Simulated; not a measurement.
# Cu2O(100) (Pn-3m bulk, slab 8 Å thick) with one adsorbed Mg per surface cell: relaxation and tunnelling images, part 3 of 4

The task: relax Cu2O(100) (Pn-3m bulk, slab 8 Å thick) with one adsorbed Mg per surface cell and compute the vacuum tail of its states by energy, as an STM tip samples it, and see how charge moves on adsorption.

DFT PBE, scalar-relativistic, plane waves, PAW. Earlier steps stand in the parts before.

### Step 6. Slab and adsorbate together, for the difference

The COD entry's cell or inner coordinates are ideal or old and differ from later refinements, so a difference from it is no clean test against experiment.

input.yaml

```yaml
crystal:
  lattice:
    - [4.26, 0.0, 0.0]
    - [0.0, 4.26, 0.0]
    - [0.0, 0.0, 28.6750002499]
  atoms:
    - { symbol: Cu, position: [0.75, 0.75, 0.3487358296] }
    - { symbol: Cu, position: [0.25, 0.25, 0.3487358296] }
    - { symbol: O, position: [0.5, 0.5, 0.3858761967] }
    - { symbol: Cu, position: [0.25, 0.75, 0.4230165638] }
    - { symbol: Cu, position: [0.75, 0.25, 0.4230165638] }
    - { symbol: O, position: [0.0, 0.0, 0.4601569308] }
    - { symbol: Cu, position: [0.7508303027, 0.7469696267, 0.4983860667] }
    - { symbol: Cu, position: [0.2491696973, 0.2530303733, 0.4983860667] }
    - { symbol: O, position: [0.5, 0.5, 0.5370064766] }
    - { symbol: Cu, position: [0.2578879682, 0.8117373717, 0.5687991586] }
    - { symbol: Cu, position: [0.7421120318, 0.1882626283, 0.5687991586] }
    - { symbol: O, position: [0.0, 0.0, 0.6159848579] }
    - { symbol: Mg, position: [0.0, 0.5, 0.636366706] }
basis:
  ecutwfc: 420.0
  fft_grid_basis: typed
kpoints:
  mp_grid: { grid: [6, 6, 1] }
hamiltonian:
  xc: pbe
  pseudopotentials: { kind: paw }
scf:
  occupations: { method: gaussian, width: 0.05 }
output:
  forces: true
  eigenvalues: true
  write_density: true
  volumetric_format: npy
  bader: true
efield:
  axis: 3
  dipole_correction: true
  ramp_width: 0.04
checkpoint:
  read: start.run
  write: ck
  compress: false
  write_wavefunctions: false
  write_every: 100000
```

Launch:

```
> dft run input.yaml --threads 4 --pin off --max-ram 8847MiB --backend cpu --events-out ev --progress --plain --runs-dir out
```

Log:

```text
Warning: checkpoint.read: spin treatment differs: saved collinear, current unpolarized; the saved charge density seeds this run and the saved magnetisation is not carried: this deck is unpolarised; the saved density holds an absolute magnetisation of 7.6e-5 μB; saved orbitals and DFT+U occupations are not carried; the saved PAW projector densities are carried summed over spin
Warning: checkpoint.read: the saved run's efield ramp began at efield.ramp_position = 0.980000, but the saved density leaves too little vacuum round it, so this run places its ramp from its own atoms (work_function.ramp_position in the report). The Fermi level and the eigenvalues can then be counted from another zero than the saved run's; to compare levels, type one efield.ramp_position in both inputs.
Warning: RAYON_NUM_THREADS=4 ignored (pool sized by the plan → 4); use --threads N
Engine: dft, x86_64-unknown-linux-gnu
Pseudopotentials: kind: paw
Pseudopotential: Cu, paw, valence charge 19, recommended cutoff 420 eV (normal), Cu.paw
Pseudopotential: O, paw, valence charge 6, recommended cutoff 420 eV (normal), O.paw
Pseudopotential: Mg, paw, valence charge 10, recommended cutoff 420 eV (normal), Mg.paw
Functional definition: PBE
  parameter kappa = 0.804
  parameter beta = 0.06672455060314922
  exchange = pbe_x(kappa = kappa, mu = beta*pi^2/3)
  correlation = pbe_c(beta = beta)
Crystal: 13 atoms, lattice volume = 520.382 Å³
Basis set: ecut = 420 eV, 10111 PW (Γ), exchange–correlation on 60×60×384 points (8 copies of the dense FFT grid, shifted against one another)
Bands: 112, of which v1, the nominal top of the filled ones, is band 93 counted from 1 (92 counted from 0)
Symmetry: 2 space group operations
Space group: P2 (ITA 3), of the structure as read, at distance tolerance 8.0e-5 Å
k-points: 20 of 36
Non-local potential: Cu, projectors of the file, l = 0: 3, l = 1: 2, l = 2: 3, l = 3: 1
Non-local potential: O, projectors of the file, l = 0: 2, l = 1: 2, l = 2: 1
Non-local potential: Mg, projectors of the file, l = 0: 3, l = 1: 2, l = 2: 1
PAW form: soft (Blöchl's): semilocal exchange-correlation on the pseudo side does not see the compensation charge
PAW one-centre angular grid: Cu, 590 points (default); XC on 64 Gauss nodes
PAW one-centre angular grid: O, 110 points (default); XC on 64 Gauss nodes
PAW one-centre angular grid: Mg, 110 points (default); XC on 64 Gauss nodes
Initial density: read from a saved state, or passed on in memory by an earlier SCF of this step, an earlier step, the calling program or the single point that the run made first
Initial wavefunctions: pseudopotential atomic-orbital guess
Functional: x = pbe(κ = 0.804, μ = 0.2195149727645171), c = pbe(β = 0.06672455060314922)
iter 1 solved again at ethr=6.44e-7 eV; its pass at ethr=3.10e-3 eV (dr2=1.20e-3 eV) is discarded
SCF iter   1: F=—  HF=-57187.426907 eV  |F-HF|=—  |Δ(HF+E_count)|=         —  Δρ=2.23e-6  dr2=9.52e-8  ethr=6.44e-7  p=0.118 e·Å  D=4.10e-2 V/Å  ΔV_dip=-1.18 eV  dr2_dipole=3.96e-8  V_vac-E_F(+/−)=3.38/4.56 eV  ⟨swp⟩=4.4  Hψ=15681  notcnv=0
efield: sawtooth ramp at fractional position 0.9726 (placed from the atoms, in the widest stretch of the axis that holds none; the zero of the levels goes with the place), width 0.0400; the density the first Hamiltonian is built on has a dipole p = 0.118 e·Å; the dipole correction subtracts the counter field D = 4.10e-2 V/Å, which shifts the + side's vacuum level by -1.18 eV against the − side's; the planar-averaged density in the ramp window peaks in size at 1.2e-5 e/Å³
eigensolver tolerance schedule: the retry pair's looser diagonalisation over-reported the residual by 12589.19 of it (diagonalisation noise at an unbounded share of the residual, at the tolerance the schedule requests for it); recorded, not acted on — ethr = c·dr2/N_el stays at c = 1.0e-1
preconditioner: auto → LDOS  [insulator: Δε(μ)=0.120 eV  Ē_g=8.180 eV  σ=0.050 eV  W_gap=0.51  n_scr=124 (ndim 8)  ℏωp=17.4 eV  f_vac=0.623  D(μ)=3.22/eV (n_scr^D=8)  ε∞_Penn≈5.5  β→1.0]
SCF iter   2: F=—  HF=-57187.426786 eV  |F-HF|=—  |Δ(HF+E_count)|=   1.21e-4  Δρ=2.54e-6  dr2=2.99e-8  ethr=5.12e-11  p=0.118 e·Å  D=4.10e-2 V/Å  ΔV_dip=-1.17 eV  dr2_dipole=6.39e-11  V_vac-E_F(+/−)=3.38/4.56 eV  ⟨swp⟩=12.9  Hψ=12749  notcnv=0
SCF iter   3: F=-57187.426786 eV  HF=-57187.426786 eV  |F-HF|=3.39e-8  |Δ(HF+E_count)|=   1.65e-8  Δρ=3.35e-6  dr2=4.39e-8  ethr=1.61e-11  p=0.118 e·Å  D=4.10e-2 V/Å  ΔV_dip=-1.17 eV  dr2_dipole=1.17e-11  V_vac-E_F(+/−)=3.38/4.56 eV  ⟨swp⟩=2.9  Hψ=8508  notcnv=0
SCF 1 converged in 3 iterations: F = -57187.426786 eV  dr2 = 4.39e-8
SCF converged after 3 iterations
Free energy (F): -57187.426786 eV
Harris-Foulkes:  -57187.426786 eV  (|F-HF|=3.39e-8)
Internal energy: -57187.422766 eV  (E = F + TS)
E sigma→0 (E₀):  -57187.424776 eV
Entropy (-TS):   -0.004019 eV (-0.309 meV/atom)
Fermi energy:    1.050410 eV
Dipole field:    D = 0.040973 V/Å  (p = 0.117832 e·Å, saw-weighted, corrected)
Work function:   Φ+ = 3.3803 eV   Φ− = 4.5552 eV
Levels:          The Fermi level and band energies are counted from a zero that moves with the ramp; work functions are not
--- Per-component energies (eV) ---
  E_band       = -5865.677761
  E_kinetic    = 3158.976507
  E_local      = -429458.517767  (includes V_loc(G=0)·N_el)
  E_nonlocal   = 3456.331344
  E_hartree    = 211069.708289
  E_xc         = -1021.233778
  E_vxc        = -1312.362040  (∫ρ·V_xc dr)
  E_paw        = -14264.961457  (= ΣΔE_a)
  E_vpaw       = -3853.509593  (= ΣTr[D̂ρ^β])
  E_aug_tail   = 0.011681  (compensation charges beyond the density's cutoff)
  E_efield     = 0.002414  (sawtooth field / dipole correction)
  E_vefield    = 3.972604  (∫n·V_field dr)
  E_ewald      = 169872.260001
  E_smearing   = -0.004019  (= −TS)
  E_closure    = -0.000000  (closes the sum)
  Σ components = -57187.426786   (vs F -57187.426786, Δ=0.00e0)
--- Forces (eV/Å), atoms counted from 1 ---
  atom   1  Cu     1.03526770     1.03625529    -0.15785392
  atom   2  Cu    -1.03526770    -1.03625529    -0.15785392
  atom   3  O      0.00000000     0.00000000     0.43677788
  atom   4  Cu     0.02137176    -0.03331508    -0.28977677
  atom   5  Cu    -0.02137176     0.03331508    -0.28977677
  atom   6  O      0.00000000     0.00000000     0.48287721
  atom   7  Cu     0.01306128     0.01079271    -0.03331090
  atom   8  Cu    -0.01306128    -0.01079271    -0.03331090
  atom   9  O      0.00000000     0.00000000     0.01215711
  atom  10  Cu     0.00226521    -0.00381426    -0.00276870
  atom  11  Cu    -0.00226521     0.00381426    -0.00276870
  atom  12  O      0.00000000     0.00000000     0.02476430
  atom  13  Mg     0.00000000     0.00000000     0.01086146
  max |Σ_I F_I| component: 1.74e-5 eV/Å
--- Band table (eV; the first three rows and the last of 20) ---
  k-point 0: bands = ["-111.6385", "-111.6375", "-111.6362", "-111.6338", "-111.3841", "-111.3834", "-110.6595", "-110.6588", "-75.8658", "-69.1732", "-69.1662", "-69.1177", "-69.1058", "-69.0452", "-69.0339", "-68.9828", "-68.9783", "-68.9377", "-68.9367", "-68.9320", "-68.9304", "-68.9286", "-68.9211", "-68.7105", "-68.7075", "-68.6850", "-68.6788", "-68.1286", "-68.1218", "-68.0547", "-68.0483", "-68.0073", "-68.0052", "-42.6674", "-42.6615", "-42.5404", "-19.3165", "-18.9645", "-18.7530", "-17.8133", "-6.3798", "-6.3480", "-6.2706", "-5.7541", "-5.7061", "-5.3930", "-5.0980", "-4.7232", "-4.5663", "-4.3347", "-4.2558", "-3.9954", "-3.3008", "-3.1330", "-2.5361", "-2.5342", "-2.3908", "-2.2915", "-2.1223", "-2.0284", "-2.0101", "-1.7970", "-1.6628", "-1.6243", "-1.5659", "-1.5244", "-1.5167", "-1.4497", "-1.4221", "-1.3653", "-1.3584", "-1.2898", "-1.2621", "-1.1916", "-1.1580", "-1.0465", "-1.0283", "-0.9909", "-0.8920", "-0.8882", "-0.8430", "-0.8340", "-0.7481", "-0.5837", "-0.4955", "-0.4585", "-0.3529", "-0.3381", "-0.0835", "0.0638", "0.1244", "0.2117", "0.5749", "0.6122", "1.4885", "2.0799", "2.3332", "2.7659", "3.1384", "3.7319", "4.4519", "5.2643", "5.5866", "5.6636", "6.3562", "6.6657", "6.7026", "7.0618", "7.5132", "7.8148", "7.8333", "7.8441"]
  k-point 1: bands = ["-111.6384", "-111.6376", "-111.6363", "-111.6338", "-111.3841", "-111.3835", "-110.6594", "-110.6588", "-75.8658", "-69.1727", "-69.1666", "-69.1176", "-69.1058", "-69.0450", "-69.0342", "-68.9825", "-68.9786", "-68.9374", "-68.9363", "-68.9322", "-68.9305", "-68.9291", "-68.9211", "-68.7103", "-68.7077", "-68.6846", "-68.6792", "-68.1281", "-68.1222", "-68.0543", "-68.0487", "-68.0071", "-68.0053", "-42.6673", "-42.6615", "-42.5406", "-19.2799", "-18.9574", "-18.7787", "-17.8077", "-6.4543", "-6.3488", "-6.1672", "-5.8632", "-5.6167", "-5.4216", "-5.0462", "-4.9220", "-4.6857", "-4.5800", "-4.0780", "-3.7923", "-3.4218", "-3.0373", "-2.5190", "-2.3882", "-2.3610", "-2.2240", "-2.1395", "-1.9864", "-1.9577", "-1.7568", "-1.6959", "-1.6675", "-1.5941", "-1.5871", "-1.4817", "-1.4213", "-1.4062", "-1.3834", "-1.3189", "-1.2951", "-1.2762", "-1.1785", "-1.1595", "-1.0968", "-1.0523", "-0.9851", "-0.9167", "-0.8687", "-0.8394", "-0.8192", "-0.7387", "-0.6118", "-0.5602", "-0.4862", "-0.4577", "-0.4011", "-0.0997", "0.0629", "0.1934", "0.2980", "0.3938", "0.5566", "1.7453", "2.4753", "2.6804", "2.9441", "3.3546", "3.6460", "4.6087", "4.9120", "5.4212", "5.7561", "6.1314", "6.4090", "6.5976", "6.8588", "6.8802", "7.4295", "7.6134", "7.6451"]
  k-point 2: bands = ["-111.6382", "-111.6377", "-111.6362", "-111.6339", "-111.3840", "-111.3836", "-110.6593", "-110.6590", "-75.8658", "-69.1715", "-69.1679", "-69.1174", "-69.1060", "-69.0446", "-69.0346", "-68.9817", "-68.9795", "-68.9365", "-68.9351", "-68.9327", "-68.9309", "-68.9301", "-68.9211", "-68.7097", "-68.7083", "-68.6835", "-68.6804", "-68.1270", "-68.1234", "-68.0531", "-68.0499", "-68.0068", "-68.0057", "-42.6673", "-42.6615", "-42.5411", "-19.1872", "-18.9504", "-18.8425", "-17.7961", "-6.5682", "-6.3799", "-5.9446", "-5.9374", "-5.5937", "-5.3702", "-5.2372", "-5.0364", "-4.9438", "-4.7658", "-4.0233", "-3.6529", "-3.3317", "-2.7819", "-2.4130", "-2.2821", "-2.2669", "-2.1790", "-2.0887", "-1.9331", "-1.8961", "-1.7751", "-1.7235", "-1.6902", "-1.6486", "-1.5644", "-1.5286", "-1.4941", "-1.4324", "-1.4127", "-1.3847", "-1.3400", "-1.2472", "-1.1847", "-1.1598", "-1.1057", "-1.0837", "-0.9856", "-0.9550", "-0.8636", "-0.7885", "-0.7505", "-0.7030", "-0.6784", "-0.6691", "-0.5956", "-0.5712", "-0.4605", "-0.2059", "-0.1047", "0.1436", "0.4664", "0.7907", "0.9420", "2.0293", "2.5133", "2.8574", "3.1866", "3.7248", "3.8306", "4.1444", "4.7451", "5.4268", "5.7935", "6.1078", "6.3215", "6.4616", "6.5935", "7.0793", "7.1584", "7.3164", "7.7430"]
  k-point 19: bands = ["-111.6379", "-111.6379", "-111.6355", "-111.6348", "-111.3838", "-111.3837", "-110.6592", "-110.6591", "-75.8658", "-69.1734", "-69.1661", "-69.1134", "-69.1109", "-69.0401", "-69.0387", "-68.9815", "-68.9800", "-68.9370", "-68.9347", "-68.9310", "-68.9305", "-68.9290", "-68.9235", "-68.7102", "-68.7078", "-68.6856", "-68.6782", "-68.1289", "-68.1215", "-68.0553", "-68.0477", "-68.0070", "-68.0055", "-42.6673", "-42.6618", "-42.5414", "-19.1900", "-18.9273", "-18.7845", "-17.7631", "-6.6277", "-6.5350", "-6.1599", "-6.1358", "-5.6103", "-5.3795", "-5.0395", "-5.0041", "-4.8538", "-4.8284", "-4.1547", "-3.7353", "-2.7903", "-2.7867", "-2.5880", "-2.3675", "-2.2134", "-2.0223", "-1.9826", "-1.8962", "-1.8607", "-1.8597", "-1.8080", "-1.6375", "-1.6206", "-1.6005", "-1.5088", "-1.5012", "-1.4410", "-1.4381", "-1.3779", "-1.2918", "-1.2876", "-1.2125", "-1.1783", "-1.0273", "-1.0103", "-0.9963", "-0.9254", "-0.8623", "-0.7189", "-0.6996", "-0.6156", "-0.5420", "-0.5400", "-0.5270", "-0.4838", "-0.4752", "-0.2922", "-0.1635", "0.1075", "0.1920", "1.4877", "1.9877", "2.3173", "2.8375", "3.0922", "3.2059", "3.3438", "3.5888", "3.8867", "4.1334", "4.5643", "4.7214", "5.7005", "5.8471", "5.9066", "6.0564", "6.4374", "6.6169", "7.8583", "8.1712"]
--- Bader charges: 13 sites ---
  site symbol  charge [e]  shift [e]
     0     Cu      0.2418     0.0025
     1     Cu      0.2418     0.0025
     2      O     -1.0672     0.0103
     3     Cu      0.5491     0.0052
     4     Cu      0.5491     0.0052
     5      O     -1.0773     0.0100
     6     Cu      0.5351     0.0048
     7     Cu      0.5351     0.0048
     8      O     -1.0757     0.0088
     9     Cu      0.3613     0.0039
    10     Cu      0.3613     0.0039
    11      O     -1.3544     0.0049
    12     Mg      1.1999     0.0010
  estimated error of the sums over rays = 5.3e-4 e
```

It took 32 s on 4 threads of Intel Xeon 6975P-C (Granite Rapids), shared host; peak memory 1.8 GiB.

From the log: work function 3.38 eV (top face), 4.56 eV (bottom face); dipole along +c 0.118 e·Å per cell.

[end of part 3 of 4]
